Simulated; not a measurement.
# CuCl+ (quartet): from Hartree-Fock to the top rungs, def2-SVP, part 2 of 2

Gaussian basis; def2-SVP, core rule «outside noble gas», up to 14 orbitals frozen.

## 7. CCSDT(Q) on UHF

in.yaml

```yaml
crystal:
  periodic: [false, false, false]
  atoms:
    - {symbol: Cu, position_ang: [0.000000, 0.000000, 0.000000]}
    - {symbol: Cl, position_ang: [0.000000, 0.000000, 2.140600]}
basis:
  gaussian: {orbitals: def2-SVP}
total_charge: 1
magnetization: {spin_polarized: true, initial_magnetization: 3}
correlation: {method: ccsdt_q, electrons: outside_noble_gas}
```

Started as:

```
dft run in.yaml --threads 1 --pin off --events-out ev --progress --plain --max-ram 2393MiB
```

Standard output (excerpt; [...] marks lines left out):

```text
Functional definition: HF
  name "HF"
  cite "Fock, Z. Phys. 61, 126 (1930) doi:10.1007/BF01340294"
  parent pbe
[...]
838 factors; integrals over basis functions are off by at most 2.4e-7 eV
[...]
mean field -57081.76910265 eV, -2097.7163231095 hartree, gradient 4.6e-7 eV, S^2 3.757792; 24 other end points of the search recorded, 0 dependent functions left out
determinant -57081.76910265 eV, -2097.7163231095 hartree, with singles and doubles -57090.39599637 eV, -2098.0333556064 hartree
determinant -57081.53774857 eV, -2097.7078210039 hartree, with singles and doubles -57090.11916906 eV, -2098.0231823905 hartree
determinant -57081.45991939 eV, -2097.7049608345 hartree, with singles and doubles -57089.99519026 eV, -2098.0186262535 hartree
determinant -57081.45889744 eV, -2097.7049232784 hartree, with singles and doubles -57089.99368593 eV, -2098.0185709704 hartree
[...]
determinant -57081.45991939 eV, -2097.7049608345 hartree, with singles and doubles -57089.99531141 eV, -2098.0186307055 hartree
determinant -57081.45889744 eV, -2097.7049232784 hartree, with singles and doubles -57089.99363446 eV, -2098.0185690787 hartree
determinant -57081.37487909 eV, -2097.7018356611 hartree, with singles and doubles -57089.87338660 eV, -2098.0141500514 hartree
14 core orbitals not correlated: weight in the atoms' cores, before any rotation towards them, 1.000 or more for the frozen orbitals, at most 0.000 for the correlated occupied ones
reference -57081.76910265 eV, -2097.7163231095 hartree; 10, 7 occupied and 25, 28 virtual orbitals, 838 factors
second order -8.29290884 eV of doubles, -0.00000000 eV of singles
cycle   1  -8.31231990 eV  change   -1.9e-2 eV  update   8.2e-2
[...]
cycle  44  -8.89184329 eV  change    6.3e-7 eV  update   1.4e-6
perturbative correction 0.00992240 eV, 0.0003646416 hartree
Total energy: -57090.65102353 eV, -2098.0427276815 hartree
```

Wall time 94 s (1 thread of Arm Neoverse V1, shared host); peak memory 0.46 GiB.

From the report: ⟨S²⟩ of the determinant 3.758 (pure quartet: 3.75); correlation -8.8819 eV; T1 0.026; largest double amplitude 0.12.

## 8. CASSCF and MRCISD+Q, 17 electrons in 10 orbitals

in.yaml

```yaml
crystal:
  periodic: [false, false, false]
  atoms:
    - {symbol: Cu, position_ang: [0.000000, 0.000000, 0.000000]}
    - {symbol: Cl, position_ang: [0.000000, 0.000000, 2.140600]}
basis:
  gaussian: {orbitals: def2-SVP}
total_charge: 1
magnetization: {spin_polarized: false, initial_magnetization: 3}
correlation: {method: fic_mrcisd_q, electrons: outside_noble_gas, active_space: {window: {electrons: 17, orbitals: 10}, shells: [{species: Cl, l: s, shell: 3}, {species: Cl, l: p, shell: 3}, {species: Cu, l: s, shell: 4}, {species: Cu, l: d, shell: 3}]}}
```

The command is unchanged.

Standard output (excerpt; [...] marks lines left out):

```text
Functional definition: HF
  name "HF"
  cite "Fock, Z. Phys. 61, 126 (1930) doi:10.1007/BF01340294"
  parent pbe
[...]
838 factors; integrals over basis functions are off by at most 2.4e-7 eV
[...]
mean field -57081.58735703 eV, -2097.7096440814 hartree, gradient 9.1e-7 eV, S^2 3.750000; 21 other end points of the search recorded, 0 dependent functions left out
reference -57081.58735703 eV, -2097.7096440814 hartree; 24, 21 occupied and 25, 28 virtual orbitals, 838 factors
state -57081.61231756 eV, -2097.7105613639 hartree
contracted CI cycle   1: correlation 0.00000000 eV, 0.0000000000 hartree, residual 3.79e1 eV
contracted CI cycle   2: correlation -7.93643058 eV, -0.2916584443 hartree, residual 3.81e0 eV
contracted CI cycle   3: correlation -8.11724704 eV, -0.2983033267 hartree, residual 1.16e0 eV
contracted CI cycle   4: correlation -8.12987851 eV, -0.2987675246 hartree, residual 2.28e-1 eV
contracted CI cycle   5: correlation -8.13060732 eV, -0.2987943079 hartree, residual 7.33e-2 eV
contracted CI cycle   6: correlation -8.13065613 eV, -0.2987961016 hartree, residual 1.50e-2 eV
contracted CI cycle   7: correlation -8.13065935 eV, -0.2987962200 hartree, residual 4.31e-3 eV
contracted CI cycle   8: correlation -8.13065954 eV, -0.2987962269 hartree, residual 8.89e-4 eV
contracted CI cycle   9: correlation -8.13065955 eV, -0.2987962273 hartree, residual 2.46e-4 eV
state -57081.61231756 eV, -2097.7105613639 hartree; corrected -57090.35147975 eV, -2098.0317196508 hartree
Total energy: -57090.35147975 eV, -2098.0317196508 hartree
Checks for a lower state left out: starts, orbital_swaps
```

It took 15 s on 1 thread of Arm Neoverse V1, shared host; peak memory 0.54 GiB.

From the report: 32 determinants; active occupations 2.00, 2.00, 2.00, 2.00, 2.00, 1.99, 1.99, 1.01, 1.01, 1.00.

## 9. CASSCF and MRCISD+Q(relaxed), 17 electrons in 10 orbitals

in.yaml

```yaml
crystal:
  periodic: [false, false, false]
  atoms:
    - {symbol: Cu, position_ang: [0.000000, 0.000000, 0.000000]}
    - {symbol: Cl, position_ang: [0.000000, 0.000000, 2.140600]}
basis:
  gaussian: {orbitals: def2-SVP}
total_charge: 1
magnetization: {spin_polarized: false, initial_magnetization: 3}
correlation: {method: fic_mrcisd_q_relaxed, electrons: outside_noble_gas, active_space: {window: {electrons: 17, orbitals: 10}, shells: [{species: Cl, l: s, shell: 3}, {species: Cl, l: p, shell: 3}, {species: Cu, l: s, shell: 4}, {species: Cu, l: d, shell: 3}]}}
```

Launched as before.

Standard output (excerpt; [...] marks lines left out):

```text
Functional definition: HF
  name "HF"
  cite "Fock, Z. Phys. 61, 126 (1930) doi:10.1007/BF01340294"
  parent pbe
[...]
838 factors; integrals over basis functions are off by at most 2.4e-7 eV
[...]
mean field -57081.58735703 eV, -2097.7096440814 hartree, gradient 9.1e-7 eV, S^2 3.750000; 21 other end points of the search recorded, 0 dependent functions left out
reference -57081.58735703 eV, -2097.7096440814 hartree; 24, 21 occupied and 25, 28 virtual orbitals, 838 factors
state -57081.61231756 eV, -2097.7105613639 hartree
contracted CI cycle   1: correlation -0.00000000 eV, -0.0000000000 hartree, residual 3.79e1 eV
contracted CI cycle   2: correlation -7.93643058 eV, -0.2916584443 hartree, residual 3.97e0 eV
contracted CI cycle   3: correlation -8.13126899 eV, -0.2988186237 hartree, residual 1.73e0 eV
contracted CI cycle   4: correlation -8.16130666 eV, -0.2999224877 hartree, residual 5.35e-1 eV
contracted CI cycle   5: correlation -8.16514336 eV, -0.3000634840 hartree, residual 1.85e-1 eV
contracted CI cycle   6: correlation -8.16557575 eV, -0.3000793740 hartree, residual 7.22e-2 eV
contracted CI cycle   7: correlation -8.16564672 eV, -0.3000819820 hartree, residual 3.19e-2 eV
contracted CI cycle   8: correlation -8.16566089 eV, -0.3000825028 hartree, residual 9.14e-3 eV
contracted CI cycle   9: correlation -8.16566177 eV, -0.3000825352 hartree, residual 2.83e-3 eV
contracted CI cycle  10: correlation -8.16566188 eV, -0.3000825393 hartree, residual 9.38e-4 eV
state -57081.61231756 eV, -2097.7105613639 hartree; corrected -57090.39842087 eV, -2098.0334447049 hartree
Total energy: -57090.39842087 eV, -2098.0334447049 hartree
Checks for a lower state left out: starts, orbital_swaps
```

It took 16 s on 1 thread of Arm Neoverse V1, shared host; peak memory 0.54 GiB.

From the report: 32 determinants; active occupations 2.00, 2.00, 2.00, 2.00, 2.00, 1.99, 1.99, 1.01, 1.01, 1.00.

## 10. CASSCF and NEVPT2, 17 electrons in 10 orbitals

in.yaml

```yaml
crystal:
  periodic: [false, false, false]
  atoms:
    - {symbol: Cu, position_ang: [0.000000, 0.000000, 0.000000]}
    - {symbol: Cl, position_ang: [0.000000, 0.000000, 2.140600]}
basis:
  gaussian: {orbitals: def2-SVP}
total_charge: 1
magnetization: {spin_polarized: false, initial_magnetization: 3}
correlation: {method: sc_nevpt2, electrons: outside_noble_gas, active_space: {window: {electrons: 17, orbitals: 10}, shells: [{species: Cl, l: s, shell: 3}, {species: Cl, l: p, shell: 3}, {species: Cu, l: s, shell: 4}, {species: Cu, l: d, shell: 3}]}}
```

Same command.

Standard output (excerpt; [...] marks lines left out):

```text
Functional definition: HF
  name "HF"
  cite "Fock, Z. Phys. 61, 126 (1930) doi:10.1007/BF01340294"
  parent pbe
[...]
838 factors; integrals over basis functions are off by at most 2.4e-7 eV
[...]
mean field -57081.58735703 eV, -2097.7096440814 hartree, gradient 9.1e-7 eV, S^2 3.750000; 21 other end points of the search recorded, 0 dependent functions left out
reference -57081.58735703 eV, -2097.7096440814 hartree; 24, 21 occupied and 25, 28 virtual orbitals, 838 factors
state -57081.61231756 eV, -2097.7105613639 hartree
state -57081.61231756 eV, -2097.7105613639 hartree; corrected -57088.99480844 eV, -2097.9818628997 hartree
Total energy: -57088.99480844 eV, -2097.9818628997 hartree
Checks for a lower state left out: starts, orbital_swaps
```

It took 11 s on 1 thread of Arm Neoverse V1, shared host.

From the report: 32 determinants; active occupations 2.00, 2.00, 2.00, 2.00, 2.00, 1.99, 1.99, 1.01, 1.01, 1.00.

## 11. How many determinants matter

Natural occupations of the CASSCF valence state about the gap (report; correlated orbitals 6 to 10): 1.988, 1.988, 1.013, 1.013, 1.000. The count of effectively unpaired electrons, Σ n²(2 − n)², is 3.00; a single determinant of this spin has 3.

## 12. Misses and costs

No level here is safe as a reference; RCCSDT(Q) serves as a yardstick only. Rows without a time come out of other runs: HF, MP2 and CCSD of CCSD(T), CCSDT of CCSDT(Q), CASSCF and MRCISD of the multireference runs. The times of RCCSD(T), UCCSD(T) include forces.

Differences are taken before rounding.

| method | energy from the lowest RHF (kcal/mol) | from RCCSDT(Q) (kcal/mol) | time |
| --- | --- | --- | --- |
| RHF | 0.00 | +208.00 |  |
| UHF | -4.19 | +203.81 |  |
| RMP2 | -194.55 | +13.44 |  |
| UMP2 | -195.43 | +12.57 |  |
| CISD | -188.57 | +19.43 | 35 s |
| RCCSD | -202.26 | +5.73 |  |
| UCCSD | -203.36 | +4.64 |  |
| RCCSD(T) | -207.89 | +0.11 | 35 s |
| UCCSD(T) | -208.88 | -0.89 | 33 s |
| RCCSDT | -208.31 | -0.31 |  |
| UCCSDT | -209.25 | -1.25 |  |
| RCCSDT(Q) | -208.00 | 0 | 1.8 min |
| UCCSDT(Q) | -209.02 | -1.02 | 94 s |
| CASSCF valence | -0.58 | +207.42 |  |
| NEVPT2 valence | -170.83 | +37.17 | 11 s |
| MRCISD valence | -188.08 | +19.92 |  |
| MRCISD+Q valence | -202.11 | +5.89 | 15 s |
| MRCISD+Q(relaxed) valence | -203.19 | +4.80 | 16 s |

Among the levels timed on like hardware and quicker than the yardstick, those that no quicker one beats, quickest first: NEVPT2 valence (11 s, +37.17 kcal/mol); MRCISD+Q valence (15 s, +5.89 kcal/mol); MRCISD+Q(relaxed) valence (16 s, +4.80 kcal/mol); UCCSD(T) (33 s, -0.89 kcal/mol); RCCSD(T) (35 s, +0.11 kcal/mol).

## 13. Results

The summary covers parts 1 to 2.

```
                                quantity            value
          RCCSDT(Q) below the RHF energy       -9.0196 eV
                     RMP2 from RCCSDT(Q)  +13.44 kcal/mol
                     UMP2 from RCCSDT(Q)  +12.57 kcal/mol
                    RCCSD from RCCSDT(Q)   +5.73 kcal/mol
                 RCCSD(T) from RCCSDT(Q)   +0.11 kcal/mol
                 UCCSD(T) from RCCSDT(Q)   -0.89 kcal/mol
                UCCSDT(Q) from RCCSDT(Q)   -1.02 kcal/mol
           NEVPT2 valence from RCCSDT(Q)  +37.17 kcal/mol
         MRCISD+Q valence from RCCSDT(Q)   +5.89 kcal/mol
MRCISD+Q(relaxed) valence from RCCSDT(Q)   +4.80 kcal/mol
                           T1 diagnostic            0.024
          effectively unpaired electrons             3.00
```

RCCSD(T) lands +0.11 kcal/mol from the yardstick (0.1 % of the correlation energy). CCSD(T) misses by +0.11 kcal/mol on the restricted determinant and by -0.89 kcal/mol on the unrestricted one; the two need not hold the same state or core. One determinant dominates.
